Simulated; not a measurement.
# GeH (doublet): wave-function methods side by side at distance Ge1–H2 = 1.601 Å, cc-pVQZ, part 2 of 2

Gaussian basis; cc-pVQZ, core rule «outside noble gas», up to 14 orbitals frozen.

## Step 9: CASSCF and NEVPT2, 3 electrons in 3 orbitals

The input, in.yaml:

```yaml
crystal:
  periodic: [false, false, false]
  atoms:
    - {symbol: Ge, position_ang: [0.000000, 0.000000, 0.000000]}
    - {symbol: H, position_ang: [0.000000, 0.000000, 1.601240]}
basis:
  gaussian: {orbitals: cc-pVQZ}
magnetization: {spin_polarized: false, initial_magnetization: 1}
correlation: {method: sc_nevpt2, electrons: outside_noble_gas, active_space: {window: {electrons: 3, orbitals: 3}}}
```

Command:

```
$ dft run in.yaml --threads 2 --pin off --events-out ev --progress --plain --max-ram 24576MiB --backend cuda --devices 0, --max-vram 18GiB
```

The log of the run (excerpt; [...] marks lines left out):

```text
Functional definition: HF
  name "HF"
  cite "Fock, Z. Phys. 61, 126 (1930) doi:10.1007/BF01340294"
  parent pbe
[...]
601 factors; integrals over basis functions are off by at most 1.4e-3 eV
[...]
mean field -56489.00914516 eV, -2075.9327964590 hartree, gradient 2.3e-6 eV, S^2 0.750000; 2 other end points of the search recorded, 0 dependent functions left out
reference -56489.00914516 eV, -2075.9327964590 hartree; 17, 16 occupied and 81, 82 virtual orbitals, 601 factors
state -56489.44183169 eV, -2075.9486973955 hartree
state -56489.44183169 eV, -2075.9486973955 hartree; corrected -56491.33684746 eV, -2076.0183379406 hartree
state -56489.43498401 eV, -2075.9484457480 hartree
state -56489.43498401 eV, -2075.9484457480 hartree; corrected -56491.38658076 eV, -2076.0201656058 hartree
state -56489.43498401 eV, -2075.9484457480 hartree; corrected -56491.38658076 eV, -2076.0201656058 hartree
the orbitals are reached from a further start. From the first start the search ends at -56489.44182844 eV, -2075.9486972764 hartree
WARN: the results are in doubt because another end's mean lies 0.007 eV lower, and its corrected mean 0.050 eV higher
Total energy: -56491.38658076 eV, -2076.0201656058 hartree
In doubt: another end's mean lies 0.007 eV lower, and its corrected mean 0.050 eV higher
```

Wall time 5 s (1 × H100 (card shared with other runs) with 2 threads of AMD EPYC 7R13, shared host); peak host memory 0.78 GiB.

From the report: 2 determinants; active occupations 1.95, 1.00, 0.05. The program marks this result as in doubt; its last lines say why.

## Step 10: CASSCF and MRCISD+Q, 5 electrons in 5 orbitals

The input, in.yaml:

```yaml
crystal:
  periodic: [false, false, false]
  atoms:
    - {symbol: Ge, position_ang: [0.000000, 0.000000, 0.000000]}
    - {symbol: H, position_ang: [0.000000, 0.000000, 1.601240]}
basis:
  gaussian: {orbitals: cc-pVQZ}
magnetization: {spin_polarized: false, initial_magnetization: 1}
correlation: {method: fic_mrcisd_q, electrons: outside_noble_gas, active_space: {window: {electrons: 5, orbitals: 5}, shells: [{species: Ge, l: s, shell: 4}, {species: Ge, l: p, shell: 4}, {species: H, l: s, shell: 1}]}}
```

Launched as before.

The log of the run (excerpt; [...] marks lines left out):

```text
Functional definition: HF
  name "HF"
  cite "Fock, Z. Phys. 61, 126 (1930) doi:10.1007/BF01340294"
  parent pbe
[...]
1082 factors; integrals over basis functions are off by at most 1.8e-7 eV
[...]
mean field -56489.00914663 eV, -2075.9327965130 hartree, gradient 5.1e-6 eV, S^2 0.750000; 2 other end points of the search recorded, 0 dependent functions left out
reference -56489.00914663 eV, -2075.9327965130 hartree; 17, 16 occupied and 81, 82 virtual orbitals, 1082 factors
state -56489.89533693 eV, -2075.9653634060 hartree
contracted CI cycle   1: correlation 0.00000000 eV, 0.0000000000 hartree, residual 1.12e1 eV
contracted CI cycle   2: correlation -1.83910552 eV, -0.0675858811 hartree, residual 2.69e0 eV
contracted CI cycle   3: correlation -1.93785845 eV, -0.0712149845 hartree, residual 6.83e-1 eV
contracted CI cycle   4: correlation -1.94406302 eV, -0.0714429982 hartree, residual 2.17e-1 eV
contracted CI cycle   5: correlation -1.94461527 eV, -0.0714632930 hartree, residual 6.33e-2 eV
contracted CI cycle   6: correlation -1.94466365 eV, -0.0714650710 hartree, residual 1.80e-2 eV
contracted CI cycle   7: correlation -1.94466761 eV, -0.0714652167 hartree, residual 5.21e-3 eV
contracted CI cycle   8: correlation -1.94466795 eV, -0.0714652291 hartree, residual 1.55e-3 eV
contracted CI cycle   9: correlation -1.94466798 eV, -0.0714652303 hartree, residual 4.70e-4 eV
state -56489.89533693 eV, -2075.9653634060 hartree; corrected -56491.93198193 eV, -2076.0402087291 hartree
Total energy: -56491.93198193 eV, -2076.0402087291 hartree
Checks for a lower state left out: starts, orbital_swaps
```

It took 8.5 s on 1 × H100 (card shared with other runs) with 2 threads of AMD EPYC 7R13, shared host; peak host memory 0.8 GiB.

From the report: 24 determinants; active occupations 1.98, 1.94, 1.00, 0.05, 0.03.

## Step 11: CASSCF and NEVPT4(SD), 5 electrons in 5 orbitals

The input, in.yaml:

```yaml
crystal:
  periodic: [false, false, false]
  atoms:
    - {symbol: Ge, position_ang: [0.000000, 0.000000, 0.000000]}
    - {symbol: H, position_ang: [0.000000, 0.000000, 1.601240]}
basis:
  gaussian: {orbitals: cc-pVQZ}
magnetization: {spin_polarized: false, initial_magnetization: 1}
correlation: {method: fic_nevpt4_sd, electrons: outside_noble_gas, active_space: {window: {electrons: 5, orbitals: 5}, shells: [{species: Ge, l: s, shell: 4}, {species: Ge, l: p, shell: 4}, {species: H, l: s, shell: 1}]}}
```

Launched as before.

The log of the run:

```text
Functional definition: HF
  name "HF"
  cite "Fock, Z. Phys. 61, 126 (1930) doi:10.1007/BF01340294"
  parent pbe
  exchange = exact_x
  correlation = 0
1082 factors; integrals over basis functions are off by at most 1.8e-7 eV
mean field evaluation 1: about -56488.6680 eV, gradient 6.4e0 eV
mean field evaluation 2: about -56488.6772 eV, gradient 6.4e0 eV
mean field evaluation 4: about -56489.0059 eV, gradient 1.2e0 eV
mean field evaluation 8: about -56489.0089 eV, gradient 2.0e-1 eV
mean field evaluation 16: about -56489.0086 eV, gradient 3.9e-1 eV
mean field -56489.00914663 eV, -2075.9327965130 hartree, gradient 5.1e-6 eV, S^2 0.750000; 2 other end points of the search recorded, 0 dependent functions left out
reference -56489.00914663 eV, -2075.9327965130 hartree; 17, 16 occupied and 81, 82 virtual orbitals, 1082 factors
state -56489.89533693 eV, -2075.9653634060 hartree
state -56489.89533693 eV, -2075.9653634060 hartree; corrected -56491.85481756 eV, -2076.0373729909 hartree
Total energy: -56491.85481756 eV, -2076.0373729909 hartree
Checks for a lower state left out: starts, orbital_swaps
```

Wall time 9.5 s (1 × H100 (card shared with other runs) with 2 threads of AMD EPYC 7R13, shared host); peak host memory 0.8 GiB.

From the report: 24 determinants; active occupations 1.98, 1.94, 1.00, 0.05, 0.03.

## Step 12: CASSCF and NEVPT2, 5 electrons in 5 orbitals

The input, in.yaml:

```yaml
crystal:
  periodic: [false, false, false]
  atoms:
    - {symbol: Ge, position_ang: [0.000000, 0.000000, 0.000000]}
    - {symbol: H, position_ang: [0.000000, 0.000000, 1.601240]}
basis:
  gaussian: {orbitals: cc-pVQZ}
magnetization: {spin_polarized: false, initial_magnetization: 1}
correlation: {method: sc_nevpt2, electrons: outside_noble_gas, active_space: {window: {electrons: 5, orbitals: 5}, shells: [{species: Ge, l: s, shell: 4}, {species: Ge, l: p, shell: 4}, {species: H, l: s, shell: 1}]}}
```

Command:

```
$ dft run in.yaml --threads 1 --pin off --events-out ev --progress --plain --max-ram 4096MiB --backend cpu
```

The log of the run:

```text
Functional definition: HF
  name "HF"
  cite "Fock, Z. Phys. 61, 126 (1930) doi:10.1007/BF01340294"
  parent pbe
  exchange = exact_x
  correlation = 0
1082 factors; integrals over basis functions are off by at most 1.8e-7 eV
mean field evaluation 1: about -56488.6680 eV, gradient 6.4e0 eV
mean field evaluation 2: about -56488.6772 eV, gradient 6.4e0 eV
mean field evaluation 4: about -56489.0058 eV, gradient 1.2e0 eV
mean field evaluation 8: about -56489.0089 eV, gradient 2.0e-1 eV
mean field evaluation 16: about -56489.0086 eV, gradient 3.9e-1 eV
mean field -56489.00914663 eV, -2075.9327965130 hartree, gradient 5.1e-6 eV, S^2 0.750000; 2 other end points of the search recorded, 0 dependent functions left out
reference -56489.00914663 eV, -2075.9327965130 hartree; 17, 16 occupied and 81, 82 virtual orbitals, 1082 factors
state -56489.89533693 eV, -2075.9653634060 hartree
state -56489.89533693 eV, -2075.9653634060 hartree; corrected -56491.42151602 eV, -2076.0214494528 hartree
Total energy: -56491.42151602 eV, -2076.0214494528 hartree
Checks for a lower state left out: starts, orbital_swaps
```

Wall time 4.5 s (1 thread of AMD EPYC 7R13, shared host).

From the report: 24 determinants; active occupations 1.98, 1.94, 1.00, 0.05, 0.03.

## Step 13: Natural occupations

Natural occupations of the CASSCF valence state about the gap (report; correlated orbitals 1 to 5): 1.977, 1.939, 1.000, 0.053, 0.030. The count of effectively unpaired electrons, Σ n²(2 − n)², is 1.03; a single determinant of this spin has 1.

## Step 14: Misses and costs

The yardstick is UCCSDT(Q), where the cluster series has nearly closed. Rows without a time are mean-field rows or come out of runs for another level: lower rungs of the coupled-cluster runs, CASSCF and MRCISD of the multireference runs, or the Hartree-Fock search. The times of RCCSD(T), UCCSD(T) include forces.

Differences are taken before rounding.

```csv
method,energy from the lowest ROHF (meV),from UCCSDT(Q) (meV),time
ROHF,0.0,+2930.6,
UHF,-110.8,+2819.8,
RMP2,-2321.5,+609.2,
UMP2,-2306.7,+624.0,
RCCSD,-2828.2,+102.4,
UCCSD,-2835.6,+95.0,
RCCSD(T),-2908.9,+21.7,16 s
UCCSD(T),-2912.4,+18.2,22 s
BCCD(T),-2908.6,+22.0,10 s (GPU)
RCCSDT,-2924.7,+5.9,
UCCSDT,-2928.6,+2.0,
RCCSDT(Q),-2926.8,+3.9,14 s (GPU)
UCCSDT(Q),-2930.6,0,24 s (GPU)
CASSCF pair,-432.7,+2498.0,
MRCISD pair,-2792.8,+137.9,
MRCISD+Q pair,-2947.1,-16.5,7 s (GPU)
CASSCF valence,-886.2,+2044.5,
NEVPT2 valence,-2412.4,+518.3,4.5 s
NEVPT4(SD) valence,-2845.7,+85.0,9.5 s (GPU)
MRCISD valence,-2830.9,+99.8,
MRCISD+Q valence,-2922.8,+7.8,8.5 s (GPU)
```

Some runs used a GPU and others CPU threads alone; cost is compared among the GPU runs only.

Among the levels timed on like hardware and quicker than the yardstick, those that no quicker one beats, quickest first: MRCISD+Q pair (7 s, -16.5 meV); MRCISD+Q valence (8.5 s, +7.8 meV); RCCSDT(Q) (14 s, +3.9 meV).

Not comparable, so not listed: CASSCF and NEVPT2, 3 electrons in 3 orbitals (they don't share determinant, frozen orbitals or solution with the rows shown, or repeat one).

## Step 15: Outcome

This closing draws on all 2 parts.

| quantity | value |
| --- | --- |
| UCCSDT(Q) from the ROHF energy | -2.9306 eV |
| RMP2 from UCCSDT(Q) | +609.2 meV |
| UMP2 from UCCSDT(Q) | +624.0 meV |
| RCCSD from UCCSDT(Q) | +102.4 meV |
| RCCSD(T) from UCCSDT(Q) | +21.7 meV |
| UCCSD(T) from UCCSDT(Q) | +18.2 meV |
| RCCSDT(Q) from UCCSDT(Q) | +3.9 meV |
| MRCISD+Q pair from UCCSDT(Q) | -16.5 meV |
| NEVPT2 valence from UCCSDT(Q) | +518.3 meV |
| NEVPT4(SD) valence from UCCSDT(Q) | +85.0 meV |
| levels within 1 kcal/mol (43 meV) | RCCSD(T), UCCSD(T), BCCD(T), RCCSDT, UCCSDT, RCCSDT(Q), MRCISD+Q pair, MRCISD+Q valence |
| T1 diagnostic | 0.020 |
| effectively unpaired electrons | 1.03 |

RCCSD(T) misses by +21.7 meV, 0.7 % of the correlation energy. One determinant dominates. Of the multireference levels listed MRCISD+Q valence comes nearest in total energy (+7.8 meV), which doesn't show that its space is the better one. These misses are within one basis, not against nature; the frozen cores of restricted and unrestricted runs differ, which can shift their rows.

RCCSDT(Q) reaches 3.9 meV from the reference in 14 s, where UCCSDT(Q) took 24 s; the quickest level in the cost chart, MRCISD+Q pair, takes 7 s and misses by 16.5 meV.
